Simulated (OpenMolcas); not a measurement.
# Re²⁺ among point charges: CASSCF and CASPT2 levels and susceptibility, part 2 of 2

How does a field of 4 point charges split the states of Re²⁺, and what χT follows?

OpenMolcas 26.06; ANO-RCC-VDZP, DKH2, active space 5 electrons in 5 orbitals (5d), orbitals: per spin and parity. Surroundings: 4 point charges of -1.3 e arranged as a tetrahedron (Td), 2.16 Å from the ion. The steps go on from the part before.

### Step 7. CASPT2: IPEA 0.25, imaginary shift 0.1 (closed shells correlated: 4f 5s 5p)

Input file a.inp:

```
>>> COPY JOB001 $Project.JobIph
&CASPT2
Multistate=1 1
Frozen=23
IPEA=0.25
Imaginary=0.1
MaxIter=60
WThr=0.0 0.3 0.05
PrWF=0.5
NoMix
>>> COPY JOB002 $Project.JobIph
&CASPT2
Multistate=24 1 2 3 4 5 6 7 8 9 10 11 12 13 14 15 16 17 18 19 20 21 22
23 24
NoMult
Frozen=23
IPEA=0.25
Imaginary=0.1
MaxIter=60
WThr=0.0 0.3 0.05
PrWF=0.5
NoMix
>>> COPY JOB003 $Project.JobIph
&CASPT2
Multistate=75 1 2 3 4 5 6 7 8 9 10 11 12 13 14 15 16 17 18 19 20 21 22
23 24 25 26 27 28 29 30 31 32 33 34 35 36 37 38 39 40 41 42 43 44 45 46
47 48 49 50 51 52 53 54 55 56 57 58 59 60 61 62 63 64 65 66 67 68 69 70
71 72 73 74 75
NoMult
Frozen=23
IPEA=0.25
Imaginary=0.1
MaxIter=60
WThr=0.0 0.3 0.05
PrWF=0.5
NoMix
```

The program printed:

```text
Orbital specifications:
      -----------------------

      Symmetry species                           1
                                                 a
      Frozen orbitals                           23
      Inactive orbitals                         11
      Active orbitals                            5
      Secondary orbitals                        29
      Deleted orbitals                           0
      Number of basis functions                 68
Type of calculation                        SS-CASPT2
      Fock operator                              state-specific
      IPEA shift                                 0.25
      Real shift                                 0.00
      Imaginary shift                            0.10
      The input orbitals will be transformed to quasi-canonical
Reference energy:      -16678.3657337271
      E2 (Non-variational):      -0.7897762270
      Shift correction:          -0.0001420261
      E2 (Variational):          -0.7899182532
      Total energy:          -16679.1556519803
      Residual norm:              0.0000001214
      Reference weight:           0.92070
      Contributions to the CASPT2 correlation energy
      Active & Virtual Only:         -0.0343778209
      One Inactive Excited:          -0.1731939561
      Two Inactive Excited:          -0.5822044500
::    CASPT2 Root  1     Total energy: -16679.15565198
Orbital specifications:
      -----------------------

      Symmetry species                           1
                                                 a
      Frozen orbitals                           23
      Inactive orbitals                         11
      Active orbitals                            5
      Secondary orbitals                        29
      Deleted orbitals                           0
      Number of basis functions                 68
Type of calculation                        SS-CASPT2
      Fock operator                              state-specific
      IPEA shift                                 0.25
      Real shift                                 0.00
      Imaginary shift                            0.10
      The input orbitals will be transformed to quasi-canonical
Reference energy:      -16678.2721018070
      E2 (Non-variational):      -0.7962603866
      Shift correction:          -0.0002472659
      E2 (Variational):          -0.7965076526
      Total energy:          -16679.0686094596
      Residual norm:              0.0000007975
      Reference weight:           0.91579
      Contributions to the CASPT2 correlation energy
      Active & Virtual Only:         -0.0416263935
      One Inactive Excited:          -0.1700568425
      Two Inactive Excited:          -0.5845771507
Reference energy:      -16678.2721018070
      E2 (Non-variational):      -0.7956382145
      Shift correction:          -0.0002862048
      E2 (Variational):          -0.7959244194
      Total energy:          -16679.0680262264
      Residual norm:              0.0000009373
      Reference weight:           0.91578
      Contributions to the CASPT2 correlation energy
      Active & Virtual Only:         -0.0413226186
      One Inactive Excited:          -0.1699137206
      Two Inactive Excited:          -0.5844018753
::    CASPT2 Root  1     Total energy: -16679.06860946
::    CASPT2 Root  2     Total energy: -16679.06802623
::    CASPT2 Root  3     Total energy: -16679.06845217
::    CASPT2 Root  4     Total energy: -16679.06406480
::    CASPT2 Root  5     Total energy: -16679.06419381
::    CASPT2 Root  6     Total energy: -16679.06422260
::    CASPT2 Root  7     Total energy: -16679.06164257
::    CASPT2 Root  8     Total energy: -16679.06175407
::    CASPT2 Root  9     Total energy: -16679.06153865
::    CASPT2 Root 10     Total energy: -16679.05142126
::    CASPT2 Root 11     Total energy: -16679.05145343
::    CASPT2 Root 12     Total energy: -16679.05138335
::    CASPT2 Root 13     Total energy: -16679.04310209
::    CASPT2 Root 14     Total energy: -16679.04280692
::    CASPT2 Root 15     Total energy: -16679.04307163
::    CASPT2 Root 16     Total energy: -16679.04735124
::    CASPT2 Root 17     Total energy: -16679.04746313
::    CASPT2 Root 18     Total energy: -16679.00567333
::    CASPT2 Root 19     Total energy: -16679.00521760
::    CASPT2 Root 20     Total energy: -16679.00516896
::    CASPT2 Root 21     Total energy: -16679.00515818
::    CASPT2 Root 22     Total energy: -16679.00168635
::    CASPT2 Root 23     Total energy: -16679.00143961
::    CASPT2 Root 24     Total energy: -16679.00169936
Orbital specifications:
      -----------------------

      Symmetry species                           1
                                                 a
      Frozen orbitals                           23
      Inactive orbitals                         11
      Active orbitals                            5
      Secondary orbitals                        29
      Deleted orbitals                           0
      Number of basis functions                 68
Type of calculation                        SS-CASPT2
      Fock operator                              state-specific
      IPEA shift                                 0.25
      Real shift                                 0.00
      Imaginary shift                            0.10
      The input orbitals will be transformed to quasi-canonical
Reference energy:      -16678.2323072606
      E2 (Non-variational):      -0.7937982890
      Shift correction:          -0.0001757574
      E2 (Variational):          -0.7939740463
      Total energy:          -16679.0262813070
      Residual norm:              0.0000001260
      Reference weight:           0.91841
      Contributions to the CASPT2 correlation energy
      Active & Virtual Only:         -0.0407815215
      One Inactive Excited:          -0.1695095651
      Two Inactive Excited:          -0.5835072024
Reference energy:      -16678.2323072606
      E2 (Non-variational):      -0.7938109282
      Shift correction:          -0.0001752589
      E2 (Variational):          -0.7939861871
      Total energy:          -16679.0262934477
      Residual norm:              0.0000001223
      Reference weight:           0.91842
      Contributions to the CASPT2 correlation energy
      Active & Virtual Only:         -0.0407787848
      One Inactive Excited:          -0.1695275917
      Two Inactive Excited:          -0.5835045517
::    CASPT2 Root  1     Total energy: -16679.02628131
::    CASPT2 Root  2     Total energy: -16679.02629345
::    CASPT2 Root  3     Total energy: -16679.02624481
::    CASPT2 Root  4     Total energy: -16679.02370078
::    CASPT2 Root  5     Total energy: -16679.02196805
::    CASPT2 Root  6     Total energy: -16679.02184568
::    CASPT2 Root  7     Total energy: -16679.02203188
::    CASPT2 Root  8     Total energy: -16679.02024403
::    CASPT2 Root  9     Total energy: -16679.02018639
::    CASPT2 Root 10     Total energy: -16679.02058018
::    CASPT2 Root 11     Total energy: -16679.01819294
::    CASPT2 Root 12     Total energy: -16679.01825042
::    CASPT2 Root 13     Total energy: -16679.01685157
::    CASPT2 Root 14     Total energy: -16679.01652344
::    CASPT2 Root 15     Total energy: -16679.01564180
::    CASPT2 Root 16     Total energy: -16679.01635920
::    CASPT2 Root 17     Total energy: -16679.01087883
::    CASPT2 Root 18     Total energy: -16679.01078883
::    CASPT2 Root 19     Total energy: -16679.00612543
::    CASPT2 Root 20     Total energy: -16679.00604930
::    CASPT2 Root 21     Total energy: -16679.00648727
::    CASPT2 Root 22     Total energy: -16678.99918103
::    CASPT2 Root 23     Total energy: -16679.00071153
::    CASPT2 Root 24     Total energy: -16679.00096901
::    CASPT2 Root 25     Total energy: -16679.00048059
::    CASPT2 Root 26     Total energy: -16678.99254788
::    CASPT2 Root 27     Total energy: -16678.99253964
::    CASPT2 Root 28     Total energy: -16678.99253911
::    CASPT2 Root 29     Total energy: -16678.99270751
::    CASPT2 Root 30     Total energy: -16678.99249584
```

Time for this run: 36 s (1 thread of Arm Neoverse V1, shared host).

SS-CASPT2: lowest energy less the reference's lowest, -0.7899 hartree; reference weights 0.898 to 0.921.

States without spin-orbit coupling:

```tsv
state	degeneracy	E (cm-1)	free-ion L (%)
6A1	1	0	S (100)
4T1	3	19158	G (79)
4T2	3	20080	G (98)
4E	2	20632	G (100)
4A1	1	20633	G (100)
4T2	3	22876	D (95)
4E	2	23757	D (100)
4T1	3	24726	P (79)
2T2	3	28395	I (68)
2A2	1	28960	I (82)
2T1	3	29345	I (87)
2T2	3	29698	I (93)
2E	2	30162	I (92)
2A1	1	30463	I (100)
2T2	3	30612	D (52)
2E	2	31784	D (72)
2T1	3	32796	F (74)
4A2	1	32917	F (100)
4T1	3	33024	F (99)
4T2	3	33809	F (94)
2T2	3	34004	G (38)
2A2	1	34341	F (82)
2A1	1	35762	G (99)
2E	2	35773	G (56)
```

With spin-orbit coupling:

```
E (cm-1)  Degeneracy  Label  2S+1               g
       0           4     Γ8     6                
       1           2     Γ7     6  3.27 3.27 3.27
   15860           4     Γ8     4                
   17250           2     Γ7     4  1.32 1.32 1.32
   18800           4     Γ8     4                
   18890           2     Γ6     4  0.28 0.28 0.28
   19240           2     Γ7     4  1.32 1.32 1.32
   19870           4     Γ8     4                
   20030           2     Γ6     4  0.08 0.08 0.08
   20210           2     Γ7     4  0.72 0.72 0.72
   20260           4     Γ8     4                
   20460           4     Γ8     4                
   20780           2     Γ6     4  2.40 2.40 2.40
   21200           4     Γ8     4                
   21300           2     Γ7     4  2.41 2.41 2.41
   21540           4     Γ8     4                
   21960           4     Γ8     4                
   22980           2     Γ7     4  3.57 3.57 3.57
   23030           2     Γ6     4  1.16 1.16 1.16
   24130           4     Γ8     4                
   24970           2     Γ6     4  2.93 2.93 2.93
   26560           4     Γ8     4                
   26850           2     Γ7     4  2.15 2.15 2.15
   27200           2     Γ6     4  1.26 1.26 1.26
```

Powder χT (cm³ K/mol): 4.09 at 2 K, 4.20 at 5 K, 4.22 at 10 K, 4.22 at 20 K, 4.22 at 50 K, 4.22 at 100 K, 4.22 at 150 K, 4.22 at 200 K, 4.22 at 250 K, 4.22 at 300 K.

A ligand-field fit to the states below 45000 cm-1 gives 10Dq = -2621 cm-1, B = 573 cm-1 and C = 2891 cm-1 (C/B = 5.04), with a deviation of 591 cm-1.

### Step 8. The methods side by side

A. CASSCF
B. SS-CASPT2, IPEA 0.25, imaginary shift 0.1 (closed shells correlated: 4f 5s 5p)

```tsv
method	ground state	first gap with spin-orbit (cm-1)	χT at 300 K
A	6A1	0.1	4.25
B	6A1	1.3	4.22
```

### Step 9. What came out

The summary covers parts 1 to 2.

| quantity | value |
| --- | --- |
| method | SS-CASPT2, IPEA 0.25, imaginary shift 0.1 (closed shells correlated: 4f 5s 5p) |
| spin-free ground state | 6A1, 1-fold in its orbital part |
| lowest level | 4-fold Γ8 |
| next level | 1.3 cm⁻¹ |
| χT at 300 K | 4.22 cm³ K/mol |
| effective moment at 300 K | 5.81 μB |

Cost by method:

```tsv
method	time of its own steps	time with the reference
A. CASSCF	30 s	30 s
B. SS-CASPT2, IPEA 0.25, imaginary shift 0.1, +4f 5s 5p	36 s	66 s
```

Times are of one thread on a shared host.

An active space of the d shell alone favours high spin; real ions in strong fields can be low spin. A ligand-field fit to the states below 45000 cm-1 gives 10Dq = -2621 cm-1, B = 573 cm-1 and C = 2891 cm-1 (C/B = 5.04), with a deviation of 591 cm-1. CASPT2 does not keep the components of a term degenerate, and the means are used. The field of point charges can differ much from that of real complexes. Point charges carry no covalency, so the field is a model and not that of real ligands.
